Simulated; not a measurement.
**Hf3N4: convergence and cost**

Aim, for Hf3N4: see how the k-point mesh on the displaced cell moves the results.

Computed with an electronic-structure code (DFT PBE, scalar-relativistic, plane waves, PAW, unless a step's input says otherwise).

1 further run of the same task is left out (set aside as unsound or not needed). Runs told in other sessions of the task aren't counted.

### 1 The system as given

The structure is trigonal, space group R-3m (No. 166). The conventional cell has a = 3.409 Å, b = 3.409 Å, c = 25.235 Å, α = 90.00°, β = 90.00°, γ = 120.00°. Around Hf (site symmetry 3m) lie 7 N at 2.04 to 2.59 Å. Around Hf (site symmetry -3m) lie 6 N at 2.27 Å. Around N (site symmetry 3m) lie 6 Hf at 2.27 to 2.59 Å. Around N (site symmetry 3m) lie 4 Hf at 2.04 to 2.26 Å.

Structure file:

```
CELL_PARAMETERS angstrom
1.70459 0.98415 8.41159
-1.70459 0.98415 8.41159
0.00000 -1.96830 8.41159
ATOMIC_POSITIONS crystal
Hf 0.22199 0.22199 0.22199
Hf 0.77801 0.77801 0.77801
Hf 0.00000 0.00000 0.00000
N 0.62189 0.62189 0.62189
N 0.86774 0.86774 0.86774
N 0.13226 0.13226 0.13226
N 0.37811 0.37811 0.37811
```

The structure comes from the Materials Project (structure only); it is used as listed.

### 2 The base input

Input file input.yaml:

```yaml
crystal:
  lattice:
    - [1.7045948734, 0.984148309, 8.4115924527]
    - [-1.7045948734, 0.984148309, 8.4115924527]
    - [0.0, -1.9682966181, 8.4115924527]
  atoms:
    - { symbol: Hf, position: [0.221991, 0.221991, 0.221991] }
    - { symbol: Hf, position: [0.778009, 0.778009, 0.778009] }
    - { symbol: Hf, position: [0.0, 0.0, 0.0] }
    - { symbol: "N", position: [0.621885, 0.621885, 0.621885] }
    - { symbol: "N", position: [0.867737, 0.867737, 0.867737] }
    - { symbol: "N", position: [0.132263, 0.132263, 0.132263] }
    - { symbol: "N", position: [0.378115, 0.378115, 0.378115] }
basis:
  ecutwfc: 420
kpoints:
  mp_grid: { grid: [12, 12, 12] }
hamiltonian:
  xc: pbe
scf:
  occupations: { method: gaussian, width: 0.02 }
output:
  forces: true
  stress: true
  eigenvalues: true
  populations: true
  write_density: true
  write_potential: true
  elf: true
  volumetric_format: npy
```

It was run beforehand and gave: -6958.6700 eV/atom at zero smearing, pressure 1.59 GPa, largest force 0.069 eV/Å, gap on the mesh 1.10 eV, in 8 SCF cycles and 73 s.

The runs on the displaced cell use a copy made earlier, with the atoms moved and the axes strained (about 1 %) at random, so that forces and shear stress do not vanish.

### 3 K-point mesh on the displaced cell: 1×1×1

Input file input.yaml:

```yaml
crystal:
  lattice:
    - [1.6960359573, 0.9407783568, 8.3613499081]
    - [-1.7196336769, 0.894485199, 8.3715482011]
    - [-0.0518899104, -2.0201858002, 8.3880847811]
  atoms:
    - { symbol: Hf, position: [0.2206725333, 0.272484468, 0.1975219861] }
    - { symbol: Hf, position: [0.7677747184, 0.7476441764, 0.8242389728] }
    - { symbol: Hf, position: [-0.0297712896, 0.0413129999, -0.0028797922] }
    - { symbol: "N", position: [0.6796177533, 0.5810130263, 0.6123980264] }
    - { symbol: "N", position: [0.8741186866, 0.8634055478, 0.8805946567] }
    - { symbol: "N", position: [0.146315847, 0.1251983676, 0.1253590414] }
    - { symbol: "N", position: [0.3284796287, 0.3630540207, 0.4160393736] }
basis:
  ecutwfc: 420
kpoints:
  mp_grid: { grid: [1, 1, 1] }
hamiltonian:
  xc: pbe
scf:
  occupations: { method: gaussian, width: 0.02 }
output:
  forces: true
  stress: true
  eigenvalues: true
```

Launch:

```bash
dft run input.yaml --threads 2 --pin off --max-ram 5120MiB --backend cpu --events-out ev --progress --plain --runs-dir out
```

Output, shortened:

```text
Warning: RAYON_NUM_THREADS=2 ignored (pool sized by the plan → 2); use --threads N
[...]
Pseudopotentials: kind: paw
Pseudopotential: Hf, paw, valence charge 26, recommended cutoff 420 eV (normal), Hf.paw
Pseudopotential: N, paw, valence charge 5, recommended cutoff 420 eV (normal), N.paw
Functional definition: PBE
[...]
Crystal: 7 atoms, lattice volume = 84.006 Å³
Basis set: ecut = 420 eV, 1653 PW (Γ), FFT grids on a1−a2, a2−a3, a1, exchange–correlation on 48×48×120 points (8 copies of the dense FFT grid, shifted against one another)
Bands: 59, of which v1, the nominal top of the filled ones, is band 49 counted from 1 (48 counted from 0)
Symmetry: 1 space group operations
Space group: P1 (ITA 1), of the structure as read, at distance tolerance 4.4e-5 Å
k-points: 1
[...]
SCF iter   1: F=—  HF=-48710.945883 eV  |F-HF|=—  |Δ(HF+E_count)|=         —  Δρ=5.41e-2  dr2=3.36e0  ethr=1.77e-3  ⟨swp⟩=7.0  Hψ=180  notcnv=0
[...]
SCF iter  12: F=-48710.244884 eV  HF=-48710.244884 eV  |F-HF|=1.64e-8  |Δ(HF+E_count)|=   1.52e-7  Δρ=6.14e-6  dr2=3.45e-8  ethr=1.02e-10  ⟨swp⟩=4.0  Hψ=261  notcnv=0
[...]
SCF converged after 12 iterations
Free energy (F): -48710.244884 eV
[...]
E sigma→0 (E₀):  -48710.244884 eV
Fermi energy:    20.105780 eV
[...]
--- Forces (eV/Å), atoms counted from 1 ---
  atom   1  Hf    -2.32065528    -0.59184429    -2.63256987
  atom   2  Hf    -0.27652334     3.81675149     4.64949167
  atom   3  Hf    -5.56361112     0.14067789     0.76970018
  atom   4  N      3.92925068    -2.40519108     1.42023522
  atom   5  N      0.12561891     1.89032397     2.36226566
  atom   6  N      0.52388597    -4.34040675    -2.44381212
  atom   7  N      3.58212299     1.48965133    -4.12521448
[...]
--- Stress (GPa, compression-positive) ---
       -5.383623      -7.216299       4.236719
       -7.216298      -5.229396      -0.727705
        4.236719      -0.727706      -5.100812
  P = ⅓ Tr σ = -5.2379 GPa (-52.379 kbar)
--- Band table (eV) ---
[...]
```

Run time: 2.2 s. Hardware: 2 threads of Intel Xeon at 2.50GHz (Skylake/Cascade Lake), shared host; peak memory 0.33 GiB.

Result: -6958.6064 eV/atom at zero smearing, pressure -5.24 GPa, largest force 6.022 eV/Å and a gap of 1.50 eV on the mesh.

### 4 K-point mesh on the displaced cell set to 2×2×2

Edit input.yaml of step 3 so:

```diff
@@ -16,3 +16,3 @@
 kpoints:
-  mp_grid: { grid: [1, 1, 1] }
+  mp_grid: { grid: [2, 2, 2] }
 hamiltonian:
```

Launch:

```bash
dft run input.yaml --threads 2 --pin off --max-ram 5120MiB --backend cpu --events-out ev --progress --plain --runs-dir out
```

Output, shortened:

```text
Warning: RAYON_NUM_THREADS=2 ignored (pool sized by the plan → 2); use --threads N
[...]
[... 4 set-up lines as earlier in the session ...]
[...]
Crystal: 7 atoms, lattice volume = 84.006 Å³
Basis set: ecut = 420 eV, 1653 PW (Γ), FFT grids on a1−a2, a2−a3, a1, exchange–correlation on 48×48×120 points (8 copies of the dense FFT grid, shifted against one another)
Bands: 59, of which v1, the nominal top of the filled ones, is band 49 counted from 1 (48 counted from 0)
[... 2 set-up lines as earlier in the session ...]
k-points: 8
[...]
SCF iter   1: F=—  HF=-48707.921362 eV  |F-HF|=—  |Δ(HF+E_count)|=         —  Δρ=1.54e-2  dr2=2.21e-1  ethr=1.77e-3  ⟨swp⟩=5.9  Hψ=1425  notcnv=0  defer=4
[...]
SCF iter  10: F=-48707.871517 eV  HF=-48707.871517 eV  |F-HF|=7.27e-9  |Δ(HF+E_count)|=   3.17e-8  Δρ=3.39e-6  dr2=8.46e-9  ethr=5.31e-11  ⟨swp⟩=5.6  Hψ=1876  notcnv=0
[...]
SCF converged after 10 iterations
Free energy (F): -48707.871517 eV
[...]
E sigma→0 (E₀):  -48707.871517 eV
Fermi energy:    19.674769 eV
[...]
--- Forces (eV/Å), atoms counted from 1 ---
  atom   1  Hf     2.11853210    -1.47678938     0.20772719
  atom   2  Hf    -0.77058774     2.15503728     0.10980433
  atom   3  Hf    -0.63017454    -1.74582163    -0.46581760
  atom   4  N     -0.78006812    -0.82144217    -1.88421328
  atom   5  N     -2.12251922     1.43937429    -1.80065521
  atom   6  N      0.57619163    -2.09959343     0.34640397
  atom   7  N      1.60862595     2.54923722     3.48679905
[...]
--- Stress (GPa, compression-positive) ---
       28.660957      -7.695089       5.830232
       -7.695089      11.743932       0.525542
        5.830232       0.525542      12.614636
  P = ⅓ Tr σ = 17.6732 GPa (176.732 kbar)
--- Band table (eV; the first three rows and the last of 8) ---
[...]
```

Run time: 3.6 s. Hardware: 2 threads of Intel Xeon at 2.50GHz (Skylake/Cascade Lake), shared host; peak memory 0.4 GiB.

Result: -6958.2674 eV/atom at zero smearing, pressure 17.67 GPa, largest force 4.609 eV/Å and a gap of 1.51 eV on the mesh.

### 5 K-point mesh on the displaced cell: 4×4×4

Edit input.yaml of step 4 so:

```diff
@@ -16,3 +16,3 @@
 kpoints:
-  mp_grid: { grid: [2, 2, 2] }
+  mp_grid: { grid: [4, 4, 4] }
 hamiltonian:
```

Launch:

```bash
dft run input.yaml --threads 2 --pin off --max-ram 5120MiB --backend cpu --events-out ev --progress --plain --runs-dir out
```

Output, shortened:

```text
Warning: RAYON_NUM_THREADS=2 ignored (pool sized by the plan → 2); use --threads N
[...]
[... 4 set-up lines as earlier in the session ...]
[...]
Crystal: 7 atoms, lattice volume = 84.006 Å³
Basis set: ecut = 420 eV, 1653 PW (Γ), FFT grids on a1−a2, a2−a3, a1, exchange–correlation on 48×48×120 points (8 copies of the dense FFT grid, shifted against one another)
Bands: 59, of which v1, the nominal top of the filled ones, is band 49 counted from 1 (48 counted from 0)
[... 2 set-up lines as earlier in the session ...]
k-points: 36 of 64 (time reversal used)
[...]
SCF iter   1: F=—  HF=-48709.271092 eV  |F-HF|=—  |Δ(HF+E_count)|=         —  Δρ=5.27e-3  dr2=3.34e-2  ethr=1.77e-3  ⟨swp⟩=5.3  Hψ=6327  notcnv=0  defer=11
[...]
SCF iter   8: F=-48709.267266 eV  HF=-48709.267266 eV  |F-HF|=4.17e-8  |Δ(HF+E_count)|=   2.63e-7  Δρ=1.03e-5  dr2=9.85e-8  ethr=1.02e-10  ⟨swp⟩=6.5  Hψ=9719  notcnv=0
[...]
SCF converged after 8 iterations
Free energy (F): -48709.267266 eV
[...]
E sigma→0 (E₀):  -48709.267266 eV
Fermi energy:    19.561108 eV
[...]
--- Forces (eV/Å), atoms counted from 1 ---
  atom   1  Hf     2.31400167    -1.62131597    -0.30044086
  atom   2  Hf    -0.72411625     2.45548129     0.28843624
  atom   3  Hf     0.36942717    -2.02369083    -0.49764201
  atom   4  N     -1.56316110    -0.58208753    -1.79382050
  atom   5  N     -2.10056746     1.63106768    -1.32674760
  atom   6  N      0.46433453    -2.51050018    -0.01426153
  atom   7  N      1.24011251     2.65104091     3.64445494
[...]
--- Stress (GPa, compression-positive) ---
       19.578424      -8.950174       6.106010
       -8.950175       7.422689       0.195593
        6.106008       0.195593      11.444878
  P = ⅓ Tr σ = 12.8153 GPa (128.153 kbar)
--- Band table (eV; the first three rows and the last of 36) ---
[...]
```

Wall time 14 s (2 threads of Intel Xeon at 2.50GHz (Skylake/Cascade Lake), shared host); peak memory 0.44 GiB.

Result: -6958.4668 eV/atom at zero smearing, pressure 12.82 GPa, largest force 4.674 eV/Å and a gap of 1.61 eV on the mesh.

### 6 K-point mesh on the displaced cell: 6×6×6

Edit input.yaml of step 5 so:

```diff
@@ -16,3 +16,3 @@
 kpoints:
-  mp_grid: { grid: [4, 4, 4] }
+  mp_grid: { grid: [6, 6, 6] }
 hamiltonian:
```

Launch:

```bash
dft run input.yaml --threads 2 --pin off --max-ram 5120MiB --backend cpu --events-out ev --progress --plain --runs-dir out
```

Output, shortened:

```text
Warning: RAYON_NUM_THREADS=2 ignored (pool sized by the plan → 2); use --threads N
[...]
[... 4 set-up lines as earlier in the session ...]
[...]
Crystal: 7 atoms, lattice volume = 84.006 Å³
Basis set: ecut = 420 eV, 1653 PW (Γ), FFT grids on a1−a2, a2−a3, a1, exchange–correlation on 48×48×120 points (8 copies of the dense FFT grid, shifted against one another)
Bands: 59, of which v1, the nominal top of the filled ones, is band 49 counted from 1 (48 counted from 0)
[... 2 set-up lines as earlier in the session ...]
k-points: 112 of 216 (time reversal used)
[...]
SCF iter   1: F=—  HF=-48709.287019 eV  |F-HF|=—  |Δ(HF+E_count)|=         —  Δρ=5.22e-3  dr2=3.44e-2  ethr=1.77e-3  ⟨swp⟩=5.3  Hψ=19536  notcnv=0  defer=47
[...]
SCF iter   9: F=-48709.283065 eV  HF=-48709.283065 eV  |F-HF|=5.30e-9  |Δ(HF+E_count)|=   6.77e-8  Δρ=3.75e-6  dr2=1.27e-8  ethr=1.02e-10  ⟨swp⟩=7.8  Hψ=25651  notcnv=0
[...]
SCF converged after 9 iterations
Free energy (F): -48709.283065 eV
[...]
E sigma→0 (E₀):  -48709.283065 eV
Fermi energy:    19.551244 eV
[...]
--- Forces (eV/Å), atoms counted from 1 ---
  atom   1  Hf     2.32701869    -1.61942642    -0.38099034
  atom   2  Hf    -0.72446004     2.42482418     0.30014381
  atom   3  Hf     0.43140783    -2.03203839    -0.54616499
  atom   4  N     -1.60245887    -0.57265611    -1.73452460
  atom   5  N     -2.10269319     1.63296790    -1.28967169
  atom   6  N      0.46747541    -2.48761849    -0.03788404
  atom   7  N      1.20371736     2.65391610     3.68906878
[...]
--- Stress (GPa, compression-positive) ---
       19.386484      -8.975986       6.115049
       -8.975986       7.383091       0.247655
        6.115049       0.247656      11.534832
  P = ⅓ Tr σ = 12.7681 GPa (127.681 kbar)
--- Band table (eV; the first three rows and the last of 112) ---
[...]
```

It took 44 s on 2 threads of Intel Xeon at 2.50GHz (Skylake/Cascade Lake), shared host; peak memory 0.65 GiB.

Result: -6958.4690 eV/atom at zero smearing, pressure 12.77 GPa, largest force 4.701 eV/Å and a gap of 1.60 eV on the mesh.

### 7 K-point mesh on the displaced cell set to 6×8×8

Edit input.yaml of step 6 so:

```diff
@@ -16,3 +16,3 @@
 kpoints:
-  mp_grid: { grid: [6, 6, 6] }
+  mp_grid: { grid: [6, 8, 8] }
 hamiltonian:
```

Launch:

```bash
dft run input.yaml --threads 2 --pin off --max-ram 5120MiB --backend cpu --events-out ev --progress --plain --runs-dir out
```

Output, shortened:

```text
Warning: RAYON_NUM_THREADS=2 ignored (pool sized by the plan → 2); use --threads N
[...]
[... 4 set-up lines as earlier in the session ...]
[...]
Crystal: 7 atoms, lattice volume = 84.006 Å³
Basis set: ecut = 420 eV, 1653 PW (Γ), FFT grids on a1−a2, a2−a3, a1, exchange–correlation on 48×48×120 points (8 copies of the dense FFT grid, shifted against one another)
Bands: 59, of which v1, the nominal top of the filled ones, is band 49 counted from 1 (48 counted from 0)
[... 2 set-up lines as earlier in the session ...]
k-points: 196 of 384 (time reversal used)
[...]
SCF iter   1: F=—  HF=-48709.287296 eV  |F-HF|=—  |Δ(HF+E_count)|=         —  Δρ=5.23e-3  dr2=3.45e-2  ethr=1.77e-3  ⟨swp⟩=5.3  Hψ=34184  notcnv=0  defer=69
[...]
SCF iter   9: F=-48709.283299 eV  HF=-48709.283299 eV  |F-HF|=5.25e-9  |Δ(HF+E_count)|=   6.77e-8  Δρ=3.76e-6  dr2=1.27e-8  ethr=1.02e-10  ⟨swp⟩=7.5  Hψ=44922  notcnv=0
[...]
SCF converged after 9 iterations
Free energy (F): -48709.283299 eV
[...]
E sigma→0 (E₀):  -48709.283299 eV
Fermi energy:    19.558482 eV
[...]
--- Forces (eV/Å), atoms counted from 1 ---
  atom   1  Hf     2.32905336    -1.61892615    -0.38073885
  atom   2  Hf    -0.72593985     2.42020405     0.30112773
  atom   3  Hf     0.43345100    -2.03223357    -0.54738914
  atom   4  N     -1.60541137    -0.57210425    -1.73426804
  atom   5  N     -2.10299959     1.63242557    -1.29347490
  atom   6  N      0.46923913    -2.48365790    -0.03856541
  atom   7  N      1.20261432     2.65426031     3.69328616
[...]
--- Stress (GPa, compression-positive) ---
       19.375946      -8.972223       6.116547
       -8.972223       7.370800       0.254027
        6.116547       0.254027      11.554479
  P = ⅓ Tr σ = 12.7671 GPa (127.671 kbar)
--- Band table (eV; the first three rows and the last of 196) ---
[...]
```

It took 82 s on 2 threads of Intel Xeon at 2.50GHz (Skylake/Cascade Lake), shared host; peak memory 0.89 GiB.

This run gives -6958.4690 eV/atom at zero smearing, pressure 12.77 GPa, largest force 4.704 eV/Å and a gap of 1.61 eV on the mesh.

### 8 The sweep of the k-point mesh on the displaced cell side by side

ΔE: energy per atom at zero smearing, less that of the run at 8×8×8. Pressure is positive in compression.

```
 mesh  ΔE (meV/atom)  pressure (GPa)  largest change of a force component (eV/Å)  gap on the mesh (eV)  irreducible points  SCF cycles  CPU time
1×1×1           -137           -5.24                                       7.818                 1.497                   1          12     3.1 s
2×2×2            202           17.67                                       1.064                 1.513                   8          10     6.2 s
4×4×4           2.29           12.82                                       0.080                 1.608                  36           8      26 s
6×6×6           0.04           12.77                                       0.004                 1.596                 112           9      87 s
6×8×8           0.00           12.77                                       0.000                 1.610                 196           9   2.7 min
8×8×8           0.00           12.77                                       0.000                 1.610                 260           9   3.2 min
```

CPU times come from a shared host, so they are rough.

### 9 What came out

| quantity | value |
| --- | --- |
| k-point mesh on the displaced cell: within 10 and 1 meV/atom of 8×8×8 from | 4×4×4; 6×6×6 |

In words: For the k-point mesh on the displaced cell, the energy stays within 1 meV/atom of the reference from 6×6×6 on, at about 0.46 of the reference's time. The reference is only the best run made, not a proven limit. A mesh shows the true gap only if it holds both band edges, so the gap need not fall steadily as the mesh grows. The error changes sign along the series, since a k mesh isn't variational. Forces stay within 0.01 eV/Å of the reference from 6×6×6 on. These runs have no spin-orbit coupling; with Hf it would split and shift bands.
